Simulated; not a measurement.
# Mg: energies, forces and stress near the listed structure

A set of self-consistent runs on Mg under moves of single atoms, further strains and shifts, distortions that keep the symmetry, other functionals, to map its energy surface near the listed cell.

Method: DFT PBEsol, scalar-relativistic, plane waves, PAW.

## 1. The starting structure

Symmetry: P6_3/mmc, No. 194, hexagonal system. The conventional cell has a = 3.177 Å, b = 3.177 Å, c = 10.319 Å, α = 90.00°, β = 90.00°, γ = 120.00°. Around Mg (site symmetry -3m) lie 12 Mg at 3.17 to 3.18 Å. Around Mg (site symmetry -6m2) lie 12 Mg at 3.17 to 3.18 Å.

Coordinates:

```
Mg
1.0
     3.17683    0.00000    0.00000
    -1.58841    2.75121    0.00000
     0.00000    0.00000   10.31886
Mg
4
Cartesian
  0.0000 0.0000 0.0000
  0.0000 1.8341 2.5797
  0.0000 0.0000 5.1594
  1.5884 0.9171 7.7391
```

The structure comes from the Materials Project (structure only).

## 2. A distortion that keeps the symmetry

The change: strain xx, yy, zz, yz, xz, xy = -4.6, -4.6, +4.4, +0.0, +0.0, +0.0 %.

input.yaml

```yaml
crystal:
  lattice:
    - [3.0317405146, 0.0, 0.0]
    - [-1.5158702573, 2.6255643033, 0.0]
    - [0.0, 0.0, 10.7762971629]
  atoms:
    - { symbol: Mg, position: [0.0, 0.0, 0.0] }
    - { symbol: Mg, position: [0.33333333, 0.66666667, 0.25] }
    - { symbol: Mg, position: [0.0, 0.0, 0.5] }
    - { symbol: Mg, position: [0.66666667, 0.33333333, 0.75] }
basis:
  ecutwfc: 420
kpoints:
  mp_grid: { grid: [15, 15, 4] }
hamiltonian:
  xc: pbesol
scf:
  occupations: { method: gaussian, width: 0.1 }
output:
  forces: true
  stress: true
  eigenvalues: true
  populations: true
```

On the command line:

```console
> dft run input.yaml --threads 1 --pin off --max-ram 1331MiB --backend cpu --events-out ev --progress --plain --runs-dir out
```

Standard output, shortened:

```text
Warning: RAYON_NUM_THREADS=1 ignored (pool sized by the plan → 1); use --threads N
[...]
Pseudopotentials: kind: paw
Pseudopotential: Mg, paw, valence charge 10, recommended cutoff 420 eV (normal), Mg.paw
Functional definition: PBEsol
[...]
Crystal: 4 atoms, lattice volume = 85.780 Å³
Basis set: ecut = 420 eV, 1693 PW (Γ), exchange–correlation on 48×48×150 points (8 copies of the dense FFT grid, shifted against one another)
Bands: 24, of which v1, the nominal top of the filled ones, is band 20 counted from 1 (19 counted from 0)
Symmetry: 24 space group operations
Space group: P63/mmc (ITA 194), of the structure as read, at distance tolerance 4.4e-5 Å
k-points: 81 of 900
[...]
SCF iter   1: F=—  HF=-7648.067002 eV  |F-HF|=—  |Δ(HF+E_count)|=         —  Δρ=2.28e-3  dr2=2.05e-3  ethr=1.77e-3  ⟨swp⟩=5.7  Hψ=8720  notcnv=0
[...]
SCF iter   6: F=-7648.064299 eV  HF=-7648.064299 eV  |F-HF|=1.79e-9  |Δ(HF+E_count)|=   1.04e-8  Δρ=1.59e-6  dr2=1.48e-9  ethr=1.31e-10  ⟨swp⟩=2.2  Hψ=7232  notcnv=0
[...]
SCF converged after 6 iterations
Free energy (F): -7648.064299 eV
[...]
E sigma→0 (E₀):  -7648.059148 eV
Entropy (-TS):   -0.010302 eV (-2.575 meV/atom)
Fermi energy:    6.192850 eV
[...]
--- Forces (eV/Å), atoms counted from 1 ---
  atom   1  Mg     0.00000000    -0.00000000    -0.00000000
  atom   2  Mg     0.00000000    -0.00000000     0.00000000
  atom   3  Mg     0.00000000    -0.00000000     0.00000000
  atom   4  Mg     0.00000000     0.00000000     0.00000000
[...]
--- Stress (GPa, compression-positive) ---
        4.074188       0.000000       0.000000
        0.000000       4.074188       0.000000
        0.000000       0.000000      -0.510880
  P = ⅓ Tr σ = 2.5458 GPa (25.458 kbar)
--- Band table (eV; the first three rows and the last of 81) ---
  k-point 0: bands = ["-69.3697", "-69.3693", "-69.3652", "-69.3648", "-36.3294", "-36.3156", "-36.3104", "-36.2966", "-36.2880", "-36.2880", "-36.2873", "-36.2873", "-36.2833", "-36.2833", "-36.2826", "-36.2826", "-1.0488", "0.2446", "0.2456", "3.9407", "4.1049", "10.0557", "10.0583", "17.3122"]
[...]
--- Löwdin populations: 4 sites ---
  site symbol       q [e]
     0     Mg      9.4583
     1     Mg      9.4662
     2     Mg      9.4583
     3     Mg      9.4662
  spilling = 0.053773 (of n_electrons = 40.000000)
```

Wall time 16 s (1 thread of an x86-64 CPU, shared host); peak memory 0.41 GiB.

Per atom:

```csv
atom,Löwdin electrons
Mg1,9.46
Mg2,9.47
Mg3,9.46
Mg4,9.47
```

The Löwdin counts miss 2.15 of the 40 electrons, which the atomic orbitals do not span, so they are no charges.

## 3. A distortion of lower symmetry

The change: strain xx, yy, zz, yz, xz, xy = +2.8, +0.5, +0.3, +0.6, +1.1, +2.0 %; atoms moved by 0.25 Å root mean square, at most 0.35 Å.

input.yaml

```yaml
crystal:
  lattice:
    - [3.2670162604, 0.0635365233, 0.0342779543]
    - [-1.578483887, 2.7340253256, 1.0746e-06]
    - [0.1113405211, 0.0642865103, 10.3532238205]
  atoms:
    - { symbol: Mg, position: [0.0, 0.1093775108, 0.0] }
    - { symbol: Mg, position: [0.3388056602, 0.6182428419, 0.2311739439] }
    - { symbol: Mg, position: [0.0, -0.0070575244, 0.5] }
    - { symbol: Mg, position: [0.6611943398, 0.2794371717, 0.7688260561] }
basis:
  ecutwfc: 420
kpoints:
  mp_grid: { grid: [14, 14, 4] }
hamiltonian:
  xc: pbesol
scf:
  occupations: { method: gaussian, width: 0.1 }
output:
  forces: true
  stress: true
  eigenvalues: true
```

On the command line:

```console
> dft run input.yaml --threads 1 --pin off --max-ram 1331MiB --backend cpu --events-out ev --progress --plain --runs-dir out
```

Standard output, shortened:

```text
Warning: the atoms were moved onto the symmetric positions of the space group found under crystal.symmetry.tolerance 1.0e-5 (fractional; no operation is sought that the atoms, as they stand in a round, miss by more than twice it, and no atom is moved by as much as it), and the run uses [...]
Warning: RAYON_NUM_THREADS=1 ignored (pool sized by the plan → 1); use --threads N
[...]
[... 3 set-up lines as earlier in the session ...]
[...]
Crystal: 4 atoms, lattice volume = 93.501 Å³
Basis set: ecut = 420 eV, 1861 PW (Γ), exchange–correlation on 48×48×144 points (8 copies of the dense FFT grid, shifted against one another)
Bands: 24, of which v1, the nominal top of the filled ones, is band 20 counted from 1 (19 counted from 0)
Symmetry: 2 space group operations
Space group: C2 (ITA 5), of the structure as read, at distance tolerance 4.5e-5 Å
k-points: 219 of 784 (time reversal used)
[...]
SCF iter   1: F=—  HF=-7647.931172 eV  |F-HF|=—  |Δ(HF+E_count)|=         —  Δρ=2.06e-3  dr2=3.10e-3  ethr=1.77e-3  ⟨swp⟩=5.8  Hψ=23352  notcnv=0
[...]
SCF iter   6: F=-7647.929088 eV  HF=-7647.929088 eV  |F-HF|=6.37e-9  |Δ(HF+E_count)|=   2.07e-8  Δρ=2.54e-6  dr2=7.39e-9  ethr=2.40e-10  ⟨swp⟩=2.4  Hψ=20455  notcnv=0
[...]
SCF converged after 6 iterations
Free energy (F): -7647.929088 eV
[...]
E sigma→0 (E₀):  -7647.924406 eV
Entropy (-TS):   -0.009365 eV (-2.341 meV/atom)
Fermi energy:    5.481669 eV
[...]
--- Forces (eV/Å), atoms counted from 1 ---
  atom   1  Mg     0.21592572    -0.37399436    -0.00000001
  atom   2  Mg    -0.00286697     0.27891293     0.70446535
  atom   3  Mg     0.02705301    -0.04685719    -0.00000000
  atom   4  Mg    -0.24011220     0.14193937    -0.70446534
[...]
--- Stress (GPa, compression-positive) ---
       -1.433721      -0.596217       0.663243
       -0.596217      -0.745269       0.382923
        0.663243       0.382923       1.235427
  P = ⅓ Tr σ = -0.3145 GPa (-3.145 kbar)
--- Band table (eV; the first three rows and the last of 219) ---
[... band rows left out ...]
[...]
```

It took 55 s on 1 thread, shared host; peak memory 0.66 GiB.

Sizes of the forces (eV/Å): Mg1 0.43, Mg2 0.76, Mg3 0.05, Mg4 0.76.

## 4. A distortion of lower symmetry

Against the listed cell: strain xx, yy, zz, yz, xz, xy = -3.2, -2.6, -4.4, +2.0, +1.2, +0.5 %; atoms moved by 0.25 Å root mean square, at most 0.28 Å.

input.yaml

```yaml
crystal:
  lattice:
    - [3.0758030935, 0.0169324835, 0.0366923422]
    - [-1.5232375859, 2.6722048412, 0.0366780721]
    - [0.1191828562, 0.2063772402, 9.8608077254]
  atoms:
    - { symbol: Mg, position: [-0.0136839365, -0.0266812022, -0.0261289409] }
    - { symbol: Mg, position: [0.3656587826, 0.6343412174, 0.25] }
    - { symbol: Mg, position: [0.0266812022, 0.0136839365, 0.5261289409] }
    - { symbol: Mg, position: [0.6213439516, 0.3786560484, 0.75] }
basis:
  ecutwfc: 420
kpoints:
  mp_grid: { grid: [14, 14, 4] }
hamiltonian:
  xc: pbesol
scf:
  occupations: { method: gaussian, width: 0.1 }
output:
  forces: true
  stress: true
  eigenvalues: true
  write_density: true
  write_potential: true
  elf: true
  volumetric_format: npy
```

On the command line:

```console
> dft run input.yaml --threads 1 --pin off --max-ram 1331MiB --backend cpu --events-out ev --progress --plain --runs-dir out
```

Standard output:

```text
Warning: 1 symmetry operations that the atoms keep within the bar at which the run's group was sought (crystal.symmetry.tolerance 1.0e-5, or twice it) were not taken beside the 1 unitary ones that the detection took (of a slab, those that keep its plane). If the more symmetric cell is meant, write the vectors of crystal.lattice to more decimals, or, with the positions in fractional coordinates, give it by lengths and angles (which lays the cell in the standard orientation, to which the deck's other Cartesian keys then refer), with the lengths that are meant to be equal typed equal, the angles likewise, and each angle that the symmetry fixes typed at its exact value (of a frozen-density pass: in the run whose state it reads). The detection then takes those 1 too, where the atoms keep them as a group. The lattice (crystal.lattice as typed, or as saved on a frozen-density pass laid at its state's geometry) misses each of them by more than the tolerance, the farthest off changing a squared length by the fraction 1.5e-5. The run does not impose them: its cell is that one, or, where this deck is also told that its lattice was moved onto its group, that cell laid onto the operations that were taken. If the cell is strained on purpose, what lies past the tolerance is rightly left out.
Warning: RAYON_NUM_THREADS=1 ignored (pool sized by the plan → 1); use --threads N
Engine: dft, x86_64-unknown-linux-gnu
[... 3 set-up lines as earlier in the session ...]
  exchange = pbesol_x
  correlation = pbesol_c
Crystal: 4 atoms, lattice volume = 81.256 Å³
Basis set: ecut = 420 eV, 1583 PW (Γ), exchange–correlation on 48×48×144 points (8 copies of the dense FFT grid, shifted against one another)
Bands: 24, of which v1, the nominal top of the filled ones, is band 20 counted from 1 (19 counted from 0)
Symmetry: 1 space group operations
Space group: P1 (ITA 1), of the structure as read, at distance tolerance 4.3e-5 Å
k-points: 396 of 784 (time reversal used)
Non-local potential: Mg, projectors of the file, l = 0: 3, l = 1: 2, l = 2: 1
PAW form: soft (Blöchl's): semilocal exchange-correlation on the pseudo side does not see the compensation charge
PAW frozen core: Mg, regenerated for the run's functional, and the local potential with it (the file was generated under x = pbe(κ = 0.804, μ = 0.2195149727645171), c = pbe(β = 0.06672455060314922))
PAW one-centre angular grid: Mg, 110 points (default); XC on 64 Gauss nodes
Initial density: superposition of atomic densities (neutral atoms: chi_scale 0, normalization atom), corrected by the library's trained network
Initial wavefunctions: pseudopotential atomic-orbital guess
Functional: x = pbesol(κ = 0.804, μ = 0.12345679012345678), c = pbesol(β = 0.046)
SCF iter   1: F=—  HF=-7647.708713 eV  |F-HF|=—  |Δ(HF+E_count)|=         —  Δρ=2.43e-3  dr2=4.06e-3  ethr=1.77e-3  ⟨swp⟩=5.7  Hψ=41383  notcnv=0
preconditioner: auto → Kerker (q_TF=auto, 2.424 Å⁻¹)  [metal: Δε(μ)=0.018 eV  Ē_g=5.641 eV  σ=0.100 eV  W_gap=0.10  n_scr=16 (ndim 8)  ℏωp=11.7 eV  f_vac=0.000  D(μ)=1.63/eV (n_scr^D=4)]
SCF iter   2: F=—  HF=-7647.705805 eV  |F-HF|=—  |Δ(HF+E_count)|=   2.91e-3  Δρ=1.19e-3  dr2=1.62e-3  ethr=1.02e-5  ⟨swp⟩=2.6  Hψ=21835  notcnv=0
SCF iter   3: F=—  HF=-7647.705343 eV  |F-HF|=—  |Δ(HF+E_count)|=   4.62e-4  Δρ=3.09e-4  dr2=2.00e-4  ethr=4.05e-6  ⟨swp⟩=2.6  Hψ=18420  notcnv=0
SCF iter   4: F=—  HF=-7647.705322 eV  |F-HF|=—  |Δ(HF+E_count)|=   2.06e-5  Δρ=1.59e-4  dr2=7.68e-6  ethr=4.99e-7  ⟨swp⟩=2.5  Hψ=16968  notcnv=0
SCF iter   5: F=—  HF=-7647.705280 eV  |F-HF|=—  |Δ(HF+E_count)|=   4.24e-5  Δρ=2.09e-5  dr2=3.70e-7  ethr=1.92e-8  ⟨swp⟩=2.0  Hψ=17429  notcnv=0
SCF iter   6: F=-7647.705280 eV  HF=-7647.705280 eV  |F-HF|=8.33e-8  |Δ(HF+E_count)|=   5.78e-8  Δρ=1.10e-5  dr2=5.22e-8  ethr=2.50e-10  ⟨swp⟩=8.5  Hψ=60212  notcnv=0
SCF 1 converged in 6 iterations: F = -7647.705280 eV  dr2 = 5.22e-8
SCF converged after 6 iterations
Free energy (F): -7647.705280 eV
Harris-Foulkes:  -7647.705280 eV  (|F-HF|=8.33e-8)
Internal energy: -7647.697103 eV  (E = F + TS)
E sigma→0 (E₀):  -7647.701192 eV
Entropy (-TS):   -0.008177 eV (-2.044 meV/atom)
Fermi energy:    6.703598 eV
--- Per-component energies (eV) ---
  E_band       = -1379.792527
  E_kinetic    = 303.407237
  E_local      = -6399.762624  (includes V_loc(G=0)·N_el)
  E_nonlocal   = 385.701115
  E_hartree    = 2292.066351
  E_xc         = -114.786335
  E_vxc        = -148.895054  (∫ρ·V_xc dr)
  E_paw        = -1123.613795  (= ΣΔE_a)
  E_vpaw       = -104.361051  (= ΣTr[D̂ρ^β])
  E_aug_tail   = -0.000007  (compensation charges beyond the density's cutoff)
  E_ewald      = -2990.944493
  E_core_change = 0.235449  (= ΣΔE_core)
  E_smearing   = -0.008177  (= −TS)
  E_closure    = 0.000000  (closes the sum)
  Σ components = -7647.705280   (vs F -7647.705280, Δ=0.00e0)
--- Forces (eV/Å), atoms counted from 1 ---
  atom   1  Mg    -0.11396961     0.03535822     1.18465341
  atom   2  Mg    -0.05331470     0.03077540     0.00000295
  atom   3  Mg    -0.08760022     0.08100911    -1.18464797
  atom   4  Mg     0.25488343    -0.14714208    -0.00000838
  max |Σ_I F_I| component: 1.10e-6 eV/Å
--- Stress (GPa, compression-positive) ---
        4.520393       1.259372      -0.666404
        1.259372       5.974237      -1.154152
       -0.666404      -1.154152       8.178146
  P = ⅓ Tr σ = 6.2243 GPa (62.243 kbar)
--- Band table (eV; the first three rows and the last of 396) ---
  k-point 0: bands = ["-68.9535", "-68.8357", "-68.8354", "-68.7176", "-35.8999", "-35.8770", "-35.8739", "-35.7998", "-35.7879", "-35.7580", "-35.7567", "-35.7546", "-35.7546", "-35.6634", "-35.6374", "-35.6368", "-0.9378", "0.7450", "0.8061", "4.9442", "5.5522", "12.3126", "12.3233", "17.6957"]
  k-point 1: bands = ["-68.9535", "-68.8357", "-68.8354", "-68.7176", "-35.8999", "-35.8770", "-35.8739", "-35.8004", "-35.7874", "-35.7580", "-35.7567", "-35.7546", "-35.7545", "-35.6634", "-35.6374", "-35.6368", "-0.8726", "0.1546", "1.6046", "3.8519", "6.8116", "10.3406", "14.4162", "17.7106"]
  k-point 2: bands = ["-68.9535", "-68.8357", "-68.8354", "-68.7176", "-35.8998", "-35.8770", "-35.8739", "-35.8008", "-35.7869", "-35.7580", "-35.7567", "-35.7546", "-35.7545", "-35.6634", "-35.6374", "-35.6368", "-0.7803", "-0.1245", "2.4441", "2.8456", "8.3458", "8.6458", "16.4181", "16.7554"]
  k-point 395: bands = ["-68.9502", "-68.8322", "-68.8320", "-68.7143", "-35.9141", "-35.8947", "-35.8833", "-35.8006", "-35.7942", "-35.7839", "-35.7830", "-35.7679", "-35.7662", "-35.6721", "-35.6628", "-35.6467", "4.2523", "4.5144", "4.8939", "5.1790", "7.2085", "7.6530", "7.8288", "8.1360"]
```

Run time: 2.1 min. Hardware: 1 thread of an x86-64 CPU, shared host; peak memory 0.85 GiB.

Axes a, b and c in the maps are those of this run's conventional cell (a, b, c = 3.106, 5.311, 9.864 Å).

Density in a lattice plane of the grid's cell (edges 5.31 and 9.86 Å, at 0.000 of the third edge), which holds Mg.

Ten even steps from '0' (0.08 e/Å³) to '9' (22.58 e/Å³):
```
820000000001
000000000000
000000000000
000000011000
000000098000
000000011000
000000000000
000000000000
820000000001
820000000001
000000000000
000000000000
000000000000
000011000000
000097000000
000011000000
000000000000
000000000000
000000000000
820000000001
```
Columns run along the first of these edges and rows up along the second, over one cell in 12 and 20 even steps from the bottom left corner. Atoms in the plane (fractional): Mg at (0.01, 0.97), Mg at (0.37, 0.25), Mg at (0.01, 0.53), Mg at (0.62, 0.75).

ELF in the same plane.

Values, 12 rows by 6 columns:
```
0.37 0.11 0.54 0.66 0.69 0.17
0.61 0.57 0.45 0.13 0.09 0.52
0.71 0.55 0.38 0.29 0.31 0.22
0.61 0.57 0.45 0.13 0.09 0.52
0.37 0.11 0.54 0.66 0.69 0.17
0.31 0.07 0.57 0.58 0.60 0.06
0.11 0.42 0.54 0.52 0.42 0.40
0.65 0.44 0.10 0.11 0.45 0.54
0.71 0.15 0.26 0.20 0.52 0.59
0.65 0.44 0.10 0.11 0.45 0.54
0.11 0.42 0.54 0.52 0.42 0.40
0.31 0.07 0.57 0.58 0.60 0.06
```
Columns run along the first of these edges and rows up along the second, over one cell in 6 and 12 even steps from the bottom left corner. Atoms in the plane (fractional): Mg at (0.01, 0.97), Mg at (0.37, 0.25), Mg at (0.01, 0.53), Mg at (0.62, 0.75).

Both are smooth fields of the valence electrons: close to the nuclei they are not physical.

The highest ELF values outside the cores: 0.71 between the atoms, 1.8 Å from Mg.

Sizes of the forces (eV/Å): Mg1 1.19, Mg2 0.06, Mg3 1.19, Mg4 0.29.

## 5. Another functional, on a distorted cell: LDA

The change: strain xx, yy, zz, yz, xz, xy = +4.4, +4.4, +4.4, +0.0, +0.0, +0.0 %.

input.yaml

```yaml
crystal:
  lattice:
    - [3.3178454791, 0.0, 0.0]
    - [-1.6589227395, 2.8733384707, 0.0]
    - [0.0, 0.0, 10.7769162946]
  atoms:
    - { symbol: Mg, position: [0.0, 0.0, 0.0] }
    - { symbol: Mg, position: [0.33333333, 0.66666667, 0.25] }
    - { symbol: Mg, position: [0.0, 0.0, 0.5] }
    - { symbol: Mg, position: [0.66666667, 0.33333333, 0.75] }
basis:
  ecutwfc: 420
kpoints:
  mp_grid: { grid: [15, 15, 4] }
hamiltonian:
  xc: lda
scf:
  occupations: { method: gaussian, width: 0.1 }
output:
  forces: true
  stress: true
  eigenvalues: true
```

On the command line:

```console
> dft run input.yaml --threads 1 --pin off --max-ram 1331MiB --backend cpu --events-out ev --progress --plain --runs-dir out
```

Standard output, shortened:

```text
Warning: RAYON_NUM_THREADS=1 ignored (pool sized by the plan → 1); use --threads N
[...]
[... 2 set-up lines as earlier in the session ...]
Functional definition: SPW92
[...]
Crystal: 4 atoms, lattice volume = 102.740 Å³
Basis set: ecut = 420 eV, 2041 PW (Γ)
Bands: 24, of which v1, the nominal top of the filled ones, is band 20 counted from 1 (19 counted from 0)
[... 1 set-up line as earlier in the session ...]
Space group: P63/mmc (ITA 194), of the structure as read, at distance tolerance 4.7e-5 Å
k-points: 81 of 900
[...]
SCF iter   1: F=—  HF=-7606.130723 eV  |F-HF|=—  |Δ(HF+E_count)|=         —  Δρ=5.81e-3  dr2=1.29e-2  ethr=1.77e-3  ⟨swp⟩=6.0  Hψ=8795  notcnv=0
[...]
SCF iter   6: F=-7606.117443 eV  HF=-7606.117443 eV  |F-HF|=3.03e-9  |Δ(HF+E_count)|=   1.42e-7  Δρ=3.94e-6  dr2=1.99e-8  ethr=2.50e-10  ⟨swp⟩=5.4  Hψ=7082  notcnv=0
[...]
SCF converged after 6 iterations
Free energy (F): -7606.117443 eV
[...]
E sigma→0 (E₀):  -7606.112051 eV
Entropy (-TS):   -0.010785 eV (-2.696 meV/atom)
Fermi energy:    4.591231 eV
[...]
--- Forces (eV/Å), atoms counted from 1 ---
  atom   1  Mg     0.00000000    -0.00000000     0.00000000
  atom   2  Mg     0.00000000    -0.00000000     0.00000000
  atom   3  Mg    -0.00000000     0.00000000     0.00000000
  atom   4  Mg     0.00000000     0.00000000     0.00000000
[...]
--- Stress (GPa, compression-positive) ---
       -4.502268       0.000000       0.000000
       -0.000000      -4.502268       0.000000
        0.000000       0.000000      -5.048178
  P = ⅓ Tr σ = -4.6842 GPa (-46.842 kbar)
--- Band table (eV; the first three rows and the last of 81) ---
  k-point 0: bands = ["-70.9139", "-70.9138", "-70.9033", "-70.9033", "-38.3474", "-38.3409", "-38.3318", "-38.3318", "-38.3316", "-38.3316", "-38.3307", "-38.3242", "-38.3207", "-38.3207", "-38.3204", "-38.3204", "-1.8616", "-0.5728", "-0.5669", "3.1297", "3.2972", "9.2578", "9.2651", "14.7149"]
[...]
```

It took 13 s on 1 thread of an x86-64 CPU, shared host; peak memory 0.42 GiB.

## 6. One atom moved

Against the listed cell: atom 2 (Mg) moved by 0.38 Å.

input.yaml

```yaml
crystal:
  lattice:
    - [3.1768261656, 0.0, 0.0]
    - [-1.5884130828, 2.7512121628, 0.0]
    - [0.0, 0.0, 10.31886201]
  atoms:
    - { symbol: Mg, position: [0.0, 0.0, 0.0] }
    - { symbol: Mg, position: [0.4513756718, 0.66666667, 0.25] }
    - { symbol: Mg, position: [0.0, 0.0, 0.5] }
    - { symbol: Mg, position: [0.66666667, 0.33333333, 0.75] }
basis:
  ecutwfc: 420
kpoints:
  mp_grid: { grid: [15, 15, 4] }
hamiltonian:
  xc: pbesol
scf:
  occupations: { method: gaussian, width: 0.1 }
output:
  forces: true
  stress: true
  eigenvalues: true
```

On the command line:

```console
> dft run input.yaml --threads 1 --pin off --max-ram 1331MiB --backend cpu --events-out ev --progress --plain --runs-dir out
```

Standard output, shortened:

```text
Warning: RAYON_NUM_THREADS=1 ignored (pool sized by the plan → 1); use --threads N
[...]
[... 3 set-up lines as earlier in the session ...]
[...]
Crystal: 4 atoms, lattice volume = 90.188 Å³
Basis set: ecut = 420 eV, 1775 PW (Γ), exchange–correlation on 48×48×144 points (8 copies of the dense FFT grid, shifted against one another)
Bands: 24, of which v1, the nominal top of the filled ones, is band 20 counted from 1 (19 counted from 0)
[... 1 set-up line as earlier in the session ...]
Space group: Pm (ITA 6), of the structure as read, at distance tolerance 4.5e-5 Å
k-points: 339 of 900 (time reversal used)
[...]
SCF iter   1: F=—  HF=-7648.136831 eV  |F-HF|=—  |Δ(HF+E_count)|=         —  Δρ=2.12e-3  dr2=2.00e-3  ethr=1.77e-3  ⟨swp⟩=5.7  Hψ=36093  notcnv=0
[...]
SCF iter   6: F=-7648.134548 eV  HF=-7648.134548 eV  |F-HF|=3.00e-9  |Δ(HF+E_count)|=   4.23e-8  Δρ=2.12e-6  dr2=3.15e-9  ethr=2.45e-10  ⟨swp⟩=2.4  Hψ=31596  notcnv=0
[...]
SCF converged after 6 iterations
Free energy (F): -7648.134548 eV
[...]
E sigma→0 (E₀):  -7648.129547 eV
Entropy (-TS):   -0.010002 eV (-2.501 meV/atom)
Fermi energy:    5.751891 eV
[...]
--- Forces (eV/Å), atoms counted from 1 ---
  atom   1  Mg     0.12460927     0.05072366    -0.05909170
  atom   2  Mg    -0.23891196    -0.10424694    -0.00000000
  atom   3  Mg     0.12460927     0.05072366     0.05909170
  atom   4  Mg    -0.01030669     0.00279950     0.00000000
[...]
--- Stress (GPa, compression-positive) ---
        0.147854       0.441844       0.000000
        0.441844       0.250639       0.000000
        0.000000       0.000000       0.172949
  P = ⅓ Tr σ = 0.1905 GPa (1.905 kbar)
--- Band table (eV; the first three rows and the last of 339) ---
[... band rows left out ...]
[...]
```

It took 78 s on 1 thread of an x86-64 CPU, shared host; peak memory 0.83 GiB.

(Continued in part 2 of 2.)
